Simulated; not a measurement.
**CdTe: stress in a strained cell**

CdTe is deformed so: zz strain of +3 %. What stress and forces result, by LAPW, PAW and all-electron datasets made for the crystal?

Program: an electronic-structure code. Level of theory: DFT PBEsol, scalar-relativistic. These are calculated values, not measurements.

**1. The structure to begin with**

The structure is trigonal, space group P3_121 (No. 152). The conventional cell has a = 4.625 Å, b = 4.625 Å, c = 10.500 Å, α = 90.00°, β = 90.00°, γ = 120.00°. Around Cd (site symmetry 2) lie 4 Te at 2.89 to 2.91 Å. Around Te (site symmetry 2) lie 4 Cd at 2.89 to 2.91 Å.

Coordinates:

```
CELL_PARAMETERS angstrom
4.62467 0.00000 0.00000
-2.31233 4.00508 0.00000
0.00000 0.00000 10.49998
ATOMIC_POSITIONS crystal
Cd 0.00000 0.49363 0.66667
Cd 0.50637 0.50637 0.00000
Cd 0.49363 0.00000 0.33333
Te 0.00000 0.49712 0.16667
Te 0.50288 0.50288 0.50000
Te 0.49712 0.00000 0.83333
```

Atoms are numbered in the order of the input: Cd1, Cd2, Cd3, Te4, Te5, Te6.

**2. The deformed structure**

Space group P3_121 before, P3_121 after.

**3. All-electron LAPW**

Input file input.yaml:

```yaml
crystal:
  lattice:
    - [4.6246684451, 0.0, 0.0]
    - [-2.3123342226, 4.0050803575, 0.0]
    - [0.0, 0.0, 10.81497528]
  atoms:
    - { symbol: Cd, position: [0.0, 0.493627, 0.6666666667] }
    - { symbol: Cd, position: [0.506373, 0.506373, 0.0] }
    - { symbol: Cd, position: [0.493627, 0.0, 0.3333333333] }
    - { symbol: Te, position: [0.0, 0.497123, 0.1666666667] }
    - { symbol: Te, position: [0.502877, 0.502877, 0.5] }
    - { symbol: Te, position: [0.497123, 0.0, 0.8333333333] }
kpoints:
  mp_grid: { grid: [9, 9, 4] }
  band_path:
    path:
      - [0.0, 0.0, 0.0]
      - [0.5, 0.0, 0.0]
      - [0.3333333333, 0.3333333333, 0.0]
      - [0.0, 0.0, 0.0]
      - [0.0, 0.0, 0.5]
      - [0.5, 0.0, 0.5]
      - [0.3333333333, 0.3333333333, 0.5]
      - [0.0, 0.0, 0.5]
      - [0.5, 0.0, 0.5]
    npoints: 5
scf:
  occupations: { method: fermi_dirac, width: 0.03 }
hamiltonian:
  xc: pbesol
  pseudopotentials: { kind: all_electron, lapw: { basis_error: 0.0005 } }
output:
  forces: true
  stress: true
  eigenvalues: true
```

On the command line:

```bash
dft run input.yaml --threads 2 --pin off --max-ram 8192MiB --backend cpu --events-out ev --progress --plain --runs-dir out
```

Log, shortened:

```text
LAPW: plane waves up to 8.033 Å⁻¹, error target 5.0e-4 eV per atom; small_component_spin mean_spin; Cd in spheres of 1.476 Å, 20 of its electrons in bands, Dirac shells []; Te in spheres of 1.449 Å, 24 of its electrons in bands, Dirac shells []
[...]
Pseudopotentials: kind: all_electron
Pseudopotential: Cd, LAPW, valence charge 20, Koelling and Harmon's equation, gaussian nucleus
Pseudopotential: Te, LAPW, valence charge 24, Koelling and Harmon's equation, gaussian nucleus
Functional definition: PBEsol
[...]
Crystal: 6 atoms, lattice volume = 200.317 Å³
Basis set: ecut = 245.84731345310442 eV, 1737 PW (Γ), exchange–correlation at level 2
Bands: 80, of which v1, the nominal top of the filled ones, is band 66 counted from 1 (65 counted from 0)
Symmetry: 6 space group operations
Space group: P3121 (ITA 152), of the structure as read, at distance tolerance 5.9e-5 Å
k-points: 43 of 324 (time reversal used)
[...]
SCF iter   1: F=—  HF=-1010915.414148 eV  |F-HF|=—  |Δ(HF+E_count)|=         —  Δρ=2.00e-2  dr2=1.89e0  ethr=1.43e-3  ⟨swp⟩=2.0  Hψ=21768  notcnv=0
[...]
the basis was enlarged: its passes take 380.5 KiB over the memory plan, 2 of 2 planned eigensolver slots
[...]
SCF iter  10: F=-1010914.608984 eV  HF=-1010914.608984 eV  |F-HF|=6.87e-9  |Δ(HF+E_count)|=   2.46e-7  Δρ=4.42e-6  dr2=8.43e-8  ethr=5.18e-10  ⟨swp⟩=3.0  Hψ=10254  notcnv=0
[...]
NSCF: frozen V_eff on 41 k-points
SCF converged after 10 iterations
Free energy (F): -1010914.608984 eV
[...]
E sigma→0 (E₀):  -1010914.608832 eV
Entropy (-TS):   -0.000305 eV (-0.051 meV/atom)
Fermi energy:    9.022477 eV
[...]
--- Forces (eV/Å), atoms counted from 1 ---
  atom   1  Cd    -0.00187242     0.00324312    -0.00000000
  atom   2  Cd    -0.00187242    -0.00324312     0.00000000
  atom   3  Cd     0.00374484     0.00000000     0.00000000
  atom   4  Te    -0.00786992     0.01363110    -0.00000000
  atom   5  Te    -0.00786992    -0.01363110     0.00000000
  atom   6  Te     0.01573984     0.00000000     0.00000000
[...]
--- Stress (GPa, compression-positive) ---
       -3.238578      -0.000000      -0.000000
       -0.000000      -3.238578      -0.000000
       -0.000000      -0.000000      -4.526756
  P = ⅓ Tr σ = -3.6680 GPa (-36.680 kbar)
--- Band table (eV; the first three rows and the last of 43) ---
[...]
```

Wall time 3 min (2 threads of Arm Neoverse V2, shared host); peak memory 1.1 GiB.

Read from it: pressure -3.67 GPa; no gap; largest force 0.016 eV/Å.

**4. Frozen-core PAW**

Input file input.yaml:

```yaml
crystal:
  lattice:
    - [4.6246684451, 0.0, 0.0]
    - [-2.3123342226, 4.0050803575, 0.0]
    - [0.0, 0.0, 10.81497528]
  atoms:
    - { symbol: Cd, position: [0.0, 0.493627, 0.6666666667] }
    - { symbol: Cd, position: [0.506373, 0.506373, 0.0] }
    - { symbol: Cd, position: [0.493627, 0.0, 0.3333333333] }
    - { symbol: Te, position: [0.0, 0.497123, 0.1666666667] }
    - { symbol: Te, position: [0.502877, 0.502877, 0.5] }
    - { symbol: Te, position: [0.497123, 0.0, 0.8333333333] }
kpoints:
  mp_grid: { grid: [9, 9, 4] }
scf:
  occupations: { method: fermi_dirac, width: 0.03 }
hamiltonian:
  xc: pbesol
  pseudopotentials: { kind: paw }
output:
  forces: true
  stress: true
  eigenvalues: true
  efg: { contact_densities: true }
  write_density: true
  write_potential: true
  elf: true
  volumetric_format: npy
```

On the command line:

```bash
dft run input.yaml --threads 2 --pin off --max-ram 8192MiB --backend cpu --events-out ev --progress --plain --runs-dir out
```

Log:

```text
Cd, Te: output.efg is read without spin–orbit coupling, which moves field gradients at and beside such atoms by some per cent and up to a factor of two; PAW files take it under magnetization.noncollinear and magnetization.spin_orbit
Engine: dft
Pseudopotentials: kind: paw
Pseudopotential: Cd, paw, valence charge 20, recommended cutoff 420 eV (normal)
Pseudopotential: Te, paw, valence charge 16, recommended cutoff 420 eV (normal)
Functional definition: PBEsol
  exchange = pbesol_x
  correlation = pbesol_c
Crystal: 6 atoms, lattice volume = 200.317 Å³
Basis set: ecut = 420 eV, 3979 PW (Γ), exchange–correlation on 64×64×150 points (8 copies of the dense FFT grid, shifted against one another)
Bands: 65, of which v1, the nominal top of the filled ones, is band 54 counted from 1 (53 counted from 0)
Symmetry: 6 space group operations
Space group: P3121 (ITA 152), of the structure as read, at distance tolerance 5.9e-5 Å
k-points: 43 of 324 (time reversal used)
Non-local potential: Cd, projectors of the file, l = 0: 3, l = 1: 2, l = 2: 2, l = 3: 1
Non-local potential: Te, projectors of the file, l = 0: 2, l = 1: 2, l = 2: 2, l = 3: 2
PAW form: soft (Blöchl's): semilocal exchange-correlation on the pseudo side does not see the compensation charge
PAW frozen core: Cd, regenerated for the run's functional, and the local potential with it (the file was generated under x = pbe(κ = 0.804, μ = 0.2195149727645171), c = pbe(β = 0.06672455060314922))
PAW frozen core: Te, regenerated for the run's functional, and the local potential with it (the file was generated under x = pbe(κ = 0.804, μ = 0.2195149727645171), c = pbe(β = 0.06672455060314922))
PAW one-centre angular grid: Cd, 590 points (default); XC on 64 Gauss nodes
PAW one-centre angular grid: Te, 590 points (default); XC on 64 Gauss nodes
Initial density: superposition of atomic densities (neutral atoms: chi_scale 0, normalization atom), corrected by the library's trained network
Initial wavefunctions: pseudopotential atomic-orbital guess
Functional: x = pbesol(κ = 0.804, μ = 0.12345679012345678), c = pbesol(β = 0.046)
SCF iter   1: F=—  HF=-45258.302582 eV  |F-HF|=—  |Δ(HF+E_count)|=         —  Δρ=3.67e-3  dr2=3.01e-2  ethr=1.77e-3  ⟨swp⟩=7.2  Hψ=10730  notcnv=0  defer=20
preconditioner: auto → Resta (q_TF=auto, 2.461 Å⁻¹)  ε∞=4.2  [insulator: Δε(μ)=0.141 eV  Ē_g=10.706 eV  σ=0.030 eV  W_gap=0.76  n_scr=50 (ndim 8)  ℏωp=19.3 eV  f_vac=0.069  D(μ)=0.08/eV (n_scr^D=0)  ε∞_Penn≈4.2]
SCF iter   2: F=—  HF=-45258.294069 eV  |F-HF|=—  |Δ(HF+E_count)|=   8.51e-3  Δρ=1.43e-3  dr2=6.31e-3  ethr=2.79e-5  ⟨swp⟩=2.0  Hψ=4667  notcnv=0  defer=191
SCF iter   3: F=—  HF=-45258.293022 eV  |F-HF|=—  |Δ(HF+E_count)|=   1.05e-3  Δρ=3.78e-4  dr2=3.68e-4  ethr=5.84e-6  ⟨swp⟩=2.0  Hψ=3751  notcnv=0  defer=191
SCF iter   4: F=—  HF=-45258.293085 eV  |F-HF|=—  |Δ(HF+E_count)|=   6.27e-5  Δρ=1.45e-4  dr2=5.37e-5  ethr=3.41e-7  ⟨swp⟩=2.1  Hψ=4314  notcnv=0  defer=191
SCF iter   5: F=—  HF=-45258.293185 eV  |F-HF|=—  |Δ(HF+E_count)|=   1.00e-4  Δρ=4.43e-5  dr2=4.75e-6  ethr=4.97e-8  ⟨swp⟩=2.0  Hψ=3765  notcnv=0  defer=191
SCF iter   6: F=—  HF=-45258.293189 eV  |F-HF|=—  |Δ(HF+E_count)|=   4.33e-6  Δρ=1.21e-5  dr2=2.48e-7  ethr=4.40e-9  ⟨swp⟩=2.0  Hψ=3765  notcnv=0  defer=191
SCF iter   7: F=-45258.293189 eV  HF=-45258.293189 eV  |F-HF|=6.69e-10  |Δ(HF+E_count)|=   7.95e-8  Δρ=2.58e-6  dr2=1.21e-8  ethr=9.26e-11  ⟨swp⟩=14.8  Hψ=20053  notcnv=0
SCF 1 converged in 7 iterations: F = -45258.293189 eV  dr2 = 1.21e-8
SCF converged after 7 iterations
Free energy (F): -45258.293189 eV
Harris-Foulkes:  -45258.293189 eV  (|F-HF|=6.69e-10)
Internal energy: -45258.292883 eV  (E = F + TS)
E sigma→0 (E₀):  -45258.293036 eV
Entropy (-TS):   -0.000306 eV (-0.051 meV/atom)
Fermi energy:    7.630909 eV
--- Per-component energies (eV) ---
  E_band       = -2348.838599
  E_kinetic    = 2051.773687
  E_local      = -15428.772015  (includes V_loc(G=0)·N_el)
  E_nonlocal   = -813.345805
  E_hartree    = 7787.488728
  E_xc         = -892.259870
  E_vxc        = -970.035374  (∫ρ·V_xc dr)
  E_paw        = -25797.653768  (= ΣΔE_a)
  E_vpaw       = -2763.450482  (= ΣTr[D̂ρ^β])
  E_aug_tail   = -0.000492  (compensation charges beyond the density's cutoff)
  E_ewald      = -12167.673673
  E_core_change = 2.150325  (= ΣΔE_core)
  E_smearing   = -0.000306  (= −TS)
  E_closure    = 0.000000  (closes the sum)
  Σ components = -45258.293189   (vs F -45258.293189, Δ=0.00e0)
--- Forces (eV/Å), atoms counted from 1 ---
  atom   1  Cd    -0.00188476     0.00326450     0.00000000
  atom   2  Cd    -0.00188476    -0.00326450    -0.00000000
  atom   3  Cd     0.00376952     0.00000000    -0.00000000
  atom   4  Te    -0.00788209     0.01365218     0.00000000
  atom   5  Te    -0.00788209    -0.01365218    -0.00000000
  atom   6  Te     0.01576418     0.00000000    -0.00000000
  max |Σ_I F_I| component: 1.04e-17 eV/Å
--- Stress (GPa, compression-positive) ---
       -3.246680       0.000000      -0.000000
        0.000000      -3.246680      -0.000000
       -0.000000      -0.000000      -4.537273
  P = ⅓ Tr σ = -3.6769 GPa (-36.769 kbar)
--- PAW observables at the nuclei: V_zz in 10²¹ V/m², potentials from the cell's mean, atoms counted from 1 ---
  atom   1  Cd V_zz =    +6.910272   η = 0.3627   by run symmetry: allowed
            electrostatic potential = -7704.353964 V   contact ρ = 1034392.921195 e/Å³
  atom   2  Cd V_zz =    +6.910272   η = 0.3627   by run symmetry: allowed
            electrostatic potential = -7704.353964 V   contact ρ = 1034392.921195 e/Å³
  atom   3  Cd V_zz =    +6.910272   η = 0.3627   by run symmetry: allowed
            electrostatic potential = -7704.353964 V   contact ρ = 1034392.921197 e/Å³
  atom   4  Te V_zz =   -15.119211   η = 0.3670   by run symmetry: allowed
            electrostatic potential = -8646.456439 V   contact ρ = 1466651.434812 e/Å³
  atom   5  Te V_zz =   -15.119211   η = 0.3670   by run symmetry: allowed
            electrostatic potential = -8646.456439 V   contact ρ = 1466651.434812 e/Å³
  atom   6  Te V_zz =   -15.119211   η = 0.3670   by run symmetry: allowed
            electrostatic potential = -8646.456439 V   contact ρ = 1466651.434819 e/Å³
--- Band table (eV; the first three rows and the last of 43) ---
  k-point 0: bands = ["-94.4329", "-94.4329", "-94.4329", "-55.5399", "-55.5399", "-55.5399", "-55.5199", "-55.5199", "-55.5199", "-55.5168", "-55.5168", "-55.5167", "-28.4228", "-28.4228", "-28.4219", "-28.4165", "-28.4165", "-28.4165", "-28.3795", "-28.3795", "-28.3793", "-28.3669", "-28.3664", "-28.3664", "-28.3568", "-28.3563", "-28.3563", "-3.4879", "-2.9592", "-2.9592", "-0.6426", "-0.6426", "-0.5246", "-0.5072", "-0.5072", "-0.4757", "-0.4593", "-0.4375", "-0.4375", "-0.4340", "-0.4249", "-0.4249", "-0.3794", "-0.2991", "-0.2991", "3.8044", "3.8044", "6.0517", "7.1749", "7.1749", "7.2313", "7.2313", "7.3623", "7.4642", "7.4876", "10.0827", "10.0827", "11.6928", "11.6928", "12.5298", "12.5298", "13.6690", "13.8673", "13.9488", "13.9488"]
  k-point 1: bands = ["-94.4329", "-94.4329", "-94.4329", "-55.5399", "-55.5399", "-55.5399", "-55.5199", "-55.5199", "-55.5199", "-55.5168", "-55.5167", "-55.5167", "-28.4230", "-28.4225", "-28.4220", "-28.4165", "-28.4165", "-28.4164", "-28.3795", "-28.3794", "-28.3793", "-28.3668", "-28.3665", "-28.3662", "-28.3568", "-28.3565", "-28.3561", "-3.4455", "-3.1499", "-2.8082", "-0.6800", "-0.5896", "-0.5224", "-0.5177", "-0.5046", "-0.4918", "-0.4571", "-0.4445", "-0.4414", "-0.4357", "-0.4326", "-0.4049", "-0.3746", "-0.3361", "-0.2523", "3.2655", "4.5802", "6.1388", "6.4844", "6.7601", "7.2142", "7.2592", "7.3501", "7.5287", "8.4009", "9.7559", "10.2461", "11.3024", "12.2834", "12.3359", "13.0333", "13.1224", "13.5856", "13.8129", "13.9271"]
  k-point 2: bands = ["-94.4329", "-94.4329", "-94.4329", "-55.5399", "-55.5399", "-55.5399", "-55.5199", "-55.5199", "-55.5199", "-55.5168", "-55.5167", "-55.5167", "-28.4231", "-28.4222", "-28.4222", "-28.4165", "-28.4165", "-28.4164", "-28.3795", "-28.3794", "-28.3794", "-28.3667", "-28.3667", "-28.3662", "-28.3567", "-28.3567", "-28.3561", "-3.3253", "-3.3253", "-2.7502", "-0.6934", "-0.5341", "-0.5341", "-0.5227", "-0.5146", "-0.5146", "-0.4516", "-0.4516", "-0.4406", "-0.4406", "-0.4308", "-0.3976", "-0.3602", "-0.3602", "-0.2278", "3.0682", "5.4981", "5.4981", "6.3897", "6.3897", "7.2120", "7.3058", "7.3058", "7.6688", "9.1896", "9.1896", "10.3015", "11.1594", "12.4794", "12.5966", "13.0124", "13.0124", "13.6987", "13.6987", "13.8680"]
  k-point 42: bands = ["-94.4329", "-94.4329", "-94.4329", "-55.5399", "-55.5399", "-55.5399", "-55.5199", "-55.5199", "-55.5199", "-55.5168", "-55.5168", "-55.5167", "-28.4229", "-28.4229", "-28.4221", "-28.4161", "-28.4161", "-28.4161", "-28.3791", "-28.3791", "-28.3791", "-28.3668", "-28.3665", "-28.3665", "-28.3563", "-28.3561", "-28.3561", "-2.8607", "-2.8607", "-2.8458", "-0.6365", "-0.4987", "-0.4987", "-0.4791", "-0.4784", "-0.4784", "-0.4580", "-0.4176", "-0.4176", "-0.3950", "-0.3950", "-0.3855", "-0.1762", "-0.0138", "-0.0138", "3.1826", "4.1214", "4.1214", "5.2057", "5.2057", "5.3493", "5.3493", "6.2399", "7.0285", "9.8848", "9.8848", "10.1743", "11.3776", "11.9850", "11.9850", "12.6489", "13.7437", "13.8730", "13.8730", "14.9934"]
```

Wall time 28 s (2 threads of Arm Neoverse V2, shared host); peak memory 0.72 GiB.

Read from it: pressure -3.68 GPa; no gap; largest force 0.016 eV/Å; Vzz Cd1 6.91 (η = 0.36), Te4 -15.12 (η = 0.37) (10²¹ V/m²).

Density in a lattice plane of the grid's cell (edges 4.62 and 10.81 Å, at 0.494 of the third edge), which holds Cd and Te.

Ten even steps from '0' (0.02 e/Å³) to '9' (25.85 e/Å³):
```
0000131000
0000000000
0000000000
0000000000
0000000000
5200000002
8300000003
1000000000
0000020000
0000262000
0000020000
0000000000
0000000000
0000000000
0000000000
4100000001
5200000002
0000000000
0000131000
0000494000
```
Columns run along the first of these edges and rows up along the second, over one cell in 10 and 20 even steps from the bottom left corner. Atoms in the plane (fractional): Cd at (0.00, 0.67), Cd at (0.51, 0.00), Te at (1.00, 0.17), Te at (0.50, 0.50).

ELF in the same plane.

Ten even steps from '0' (0.01) to '9' (0.91):
```
0012464210
0011121110
0011111110
1111000111
3211000112
7521000125
9622444226
4316666613
1256313652
1265101562
0155313551
0026666620
1101343101
6531000135
5563000365
0256202652
0156212651
3574121465
6641464146
2213696312
```
Columns run along the first of these edges and rows up along the second, over one cell in 10 and 20 even steps from the bottom left corner. Atoms in the plane (fractional): Cd at (0.00, 0.67), Cd at (0.51, 0.00), Te at (1.00, 0.17), Te at (0.50, 0.50).

Both are smooth fields of the valence electrons: close to the nuclei they are not physical.

The highest ELF values outside the cores: 0.73 beside Te, off the lines to its neighbours, 1.3 Å from Te.

[end of part 1 of 2]
